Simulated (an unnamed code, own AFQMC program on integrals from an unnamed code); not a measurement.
# TiO (singlet): quantum Monte Carlo beside coupled cluster at distance Ti1–O2 = 5.500 Å, def2-SVP, part 2 of 2

unnamed code, Gaussian basis, and an in-house AFQMC program on its integrals; all values are calculated; def2-SVP, frozen cores. The steps go on from the part before.

### Step 7. Phaseless AFQMC, CISD trial on RHF

It reads the integrals that the CCSD(T) run on this determinant wrote.

Launch:

```bash
> afqmc ham --method phaseless --trial cisd --walkers 60 --populations 1 --least-time 40 --time-step 0.005 --steps-per-block 50 --equilibration-blocks 40 --max-blocks 300 --target-error 0.00076 --factor-cut 1e-05 --seed 1631 --release-times 0.24,0.6,1.2,2,3,4.2 --release-step 0.04 --release-every 4 --taylor-order 6
```

What it wrote:

```text
orbitals 35  electrons 5 5  factors 248 of 476
reference energy -922.79212936 Eh
Error: the cluster equations did not converge
```

Hardware: 1 thread of Arm Neoverse V1, shared host.

No energy. The run doesn't count as converged. Caveats: other amplitudes.

### Step 8. UHF

in.yaml reads:

```yaml
crystal:
  periodic: [false, false, false]
  atoms:
    - {symbol: Ti, position_ang: [0.000000, 0.000000, 0.000000]}
    - {symbol: O, position_ang: [0.000000, 0.000000, 5.500000]}
basis:
  gaussian: {orbitals: def2-SVP}
magnetization: {spin_polarized: true, initial_magnetization: 0}
hamiltonian: {xc: hf}
output: {orbitals: {seedname: orbitals}}
```

Launch:

```bash
> dft run in.yaml --threads 1 --pin off --events-out ev --progress --plain --max-ram 1382MiB
```

What it wrote (excerpt; [...] marks lines left out):

```text
Functional definition: HF
  name "HF"
  cite "Fock, Z. Phys. 61, 126 (1930) doi:10.1007/BF01340294"
  parent pbe
[...]
476 factors; integrals over basis functions are off by at most 2.2e-4 eV
[...]
mean field -25116.31095724 eV, -923.0074032314 hartree, gradient 1.9e-6 eV, S^2 2.013055; 26 other end points of the search recorded, 0 dependent functions left out
reference -25116.31095724 eV, -923.0074032314 hartree; 15, 15 occupied and 30, 30 virtual orbitals, 476 factors
Total energy: -25116.31095724 eV, -923.0074032314 hartree
```

Run time: 22 s. Hardware: 1 thread of Arm Neoverse V1, shared host.

From the report: ⟨S²⟩ of the determinant 2.013 (pure singlet: 0.00). The determinant is far from a pure spin state, so its energy mixes those of several spin states (harmless only where they are near-degenerate, as at dissociation).

### Step 9. CCSD(T) on UHF

in.yaml, as its differences from that of step 8:

```diff
@@ -8,3 +8,2 @@
 magnetization: {spin_polarized: true, initial_magnetization: 0}
-hamiltonian: {xc: hf}
-output: {orbitals: {seedname: orbitals}}
+correlation: {method: ccsd_t, electrons: outside_noble_gas, hamiltonian_folder: ham}
```

Launched as before.

What it wrote (excerpt; [...] marks lines left out):

```text
Functional definition: HF
  name "HF"
  cite "Fock, Z. Phys. 61, 126 (1930) doi:10.1007/BF01340294"
  parent pbe
[...]
476 factors; integrals over basis functions are off by at most 2.2e-4 eV
[...]
mean field -25116.31095724 eV, -923.0074032314 hartree, gradient 2.3e-10 eV, S^2 2.013055; 96 other end points of the search recorded, 0 dependent functions left out
determinant -25116.31095724 eV, -923.0074032314 hartree, with singles and doubles -25120.58296493 eV, -923.1643966185 hartree
determinant -25116.31092595 eV, -923.0074020816 hartree, with singles and doubles -25120.58293230 eV, -923.1643954193 hartree
determinant -25116.31089765 eV, -923.0074010417 hartree, with singles and doubles -25120.58290308 eV, -923.1643943455 hartree
determinant -25116.31071861 eV, -923.0073944622 hartree, with singles and doubles -25120.58271641 eV, -923.1643874855 hartree
[...]
determinant -25116.00137190 eV, -922.9960261801 hartree, with singles and doubles -25120.48458334 eV, -923.1607811617 hartree
determinant -25116.00109818 eV, -922.9960161212 hartree, with singles and doubles -25120.48441707 eV, -923.1607750513 hartree
determinant -25116.00092381 eV, -922.9960097132 hartree, with singles and doubles -25120.48428164 eV, -923.1607700745 hartree
[...]
determinant -25110.41718432 eV, -922.7908110718 hartree, with singles and doubles -25116.17469918 eV, -923.0023958403 hartree
10 core orbitals not correlated: weight in the atoms' cores, before any rotation towards them, 1.000 or more for the frozen orbitals, at most 0.000 for the correlated occupied ones
reference -25116.31095724 eV, -923.0074032314 hartree; 5, 5 occupied and 30, 30 virtual orbitals, 476 factors
second order -3.51553822 eV of doubles, -0.00000000 eV of singles
cycle   1  -4.27279430 eV  change    1.6e-6 eV  update   6.7e-6
perturbative correction -0.04469900 eV, -0.0016426579 hartree
Total energy: -25120.62845054 eV, -923.1660681838 hartree
```

Wall time 1.8 min (1 thread of Arm Neoverse V1, shared host).

From the report: ⟨S²⟩ of the determinant 2.013 (pure singlet: 0.00); correlation -4.3175 eV; T1 0.015; largest double amplitude 0.14. The determinant is far from a pure spin state, so its energy mixes those of several spin states (harmless only where they are near-degenerate, as at dissociation).

This run also writes the integrals to the folder ham.

### Step 10. Phaseless AFQMC, CISD trial on UHF

It reads the integrals that the CCSD(T) run on this determinant wrote.

Launch:

```bash
> afqmc ham --method phaseless --trial cisd --walkers 60 --populations 1 --least-time 40 --time-step 0.005 --steps-per-block 50 --equilibration-blocks 40 --max-blocks 300 --target-error 0.00076 --factor-cut 1e-05 --start spin_pure --seed 1631 --release-times 0.24,0.6,1.2,2,3,4.2 --release-step 0.04 --release-every 4 --taylor-order 6
```

What it wrote:

```text
orbitals 35  electrons 5 5  factors 248 of 476
reference energy -923.00740323 Eh
CCSD correlation -0.15702281 Eh in 18 cycles, weight of the determinant in the CISD state 0.9004
energy of the start -923.164212 Eh
 block  time / (1/Eh)  mean weight  energy / Eh
     1     0.250  1.0008  -923.163662
     2     0.500  0.9998  -923.164781
     3     0.750  0.9999  -923.164031
     4     1.000  0.9988  -923.164113
     5     1.250  1.0009  -923.164584
     6     1.500  1.0019  -923.164899
     7     1.750  1.0022  -923.164074
     8     2.000  1.0005  -923.164007
     9     2.250  1.0014  -923.164027
    10     2.500  1.0027  -923.164344
    11     2.750  1.0002  -923.167438
    16     4.000  0.9991  -923.164174
    21     5.250  1.0007  -923.164029
    26     6.500  0.9989  -923.166398
    31     7.750  1.0007  -923.168388
    36     9.000  0.9994  -923.164984
    41    10.250  0.9984  -923.162834
    46    11.500  1.0016  -923.164293
    51    12.750  0.9995  -923.166309
    56    14.000  1.0007  -923.163411
    61    15.250  0.9983  -923.165055
    66    16.500  1.0010  -923.163229
    71    17.750  0.9978  -923.166784
    76    19.000  1.0040  -923.168298
    81    20.250  1.0018  -923.172988
    86    21.500  0.9976  -923.166013
    91    22.750  1.0001  -923.166073
    96    24.000  1.0012  -923.164255
   101    25.250  0.9985  -923.161200
   106    26.500  1.0008  -923.167000
   111    27.750  1.0027  -923.169244
   116    29.000  1.0009  -923.167402
   121    30.250  1.0019  -923.166340
   126    31.500  1.0002  -923.166682
   131    32.750  1.0029  -923.167237
   136    34.000  1.0010  -923.167666
   141    35.250  1.0015  -923.161754
   146    36.500  1.0052  -923.170793
   151    37.750  1.0006  -923.163812
   156    39.000  1.0028  -923.172835
   161    40.250  0.9839  -923.167468
   166    41.500  0.9945  -923.165910
   171    42.750  0.9984  -923.168738
   176    44.000  0.9979  -923.165634
   181    45.250  1.0029  -923.163997
   186    46.500  1.0050  -923.166926
   191    47.750  1.0019  -923.167038
   196    49.000  0.9983  -923.167273
blocks merged  error / Eh  count
     1  0.000226  160
     2  0.000253  80
     4  0.000280  40
     8  0.000331  20
    16  0.000363  10
released: time / (1/Eh)  energy / Eh  error  mean overlap
  0.24  -923.165298  0.000496  0.9965
  0.60  -923.166091  0.000514  0.9877
  1.20  -923.166545  0.000677  1.0046
  2.00  -923.166394  0.000698  0.9827
  3.00  -923.166634  0.001391  0.9588
  4.20  -923.167285  0.002167  0.9913
energy -923.166052 +/- 0.000331 Eh
```

Energy -25120.6280 ± 0.0090 eV. Caveats: constraint bias not in the error.

### Step 11. All levels side by side

On the UHF determinant, counted from CCSD(T) (a yardstick, not exact):

```csv
level,energy (eV),from CCSD(T) (kcal/mol),statistical error (kcal/mol)
HF,-25116.3110,+99.56,
MP2,-25119.8265,+18.49,
CCSD,-25120.5838,+1.03,
CCSD(T),-25120.6285,0.00,
"Phaseless AFQMC, CISD trial, step 0.005, 60 walkers",-25120.6280,+0.01,0.21
```

The functionals' totals stand on their own zeros and serve differences with other points: PBE0 -25142.173 eV; B3LYP -25150.301 eV; B2PLYP -25141.608 eV.

### Step 12. What came out

The summary covers parts 1 to 2.

```
                                       quantity                  value
Phaseless AFQMC, CISD trial on UHF from CCSD(T)  +0.01 ± 0.21 kcal/mol
```

What this shows: On UHF the phaseless walk with the CISD trial lies +0.01 kcal/mol from CCSD(T), within three error bars. Error bars are statistical and leave out the constraint, the time step and what remains of the start.
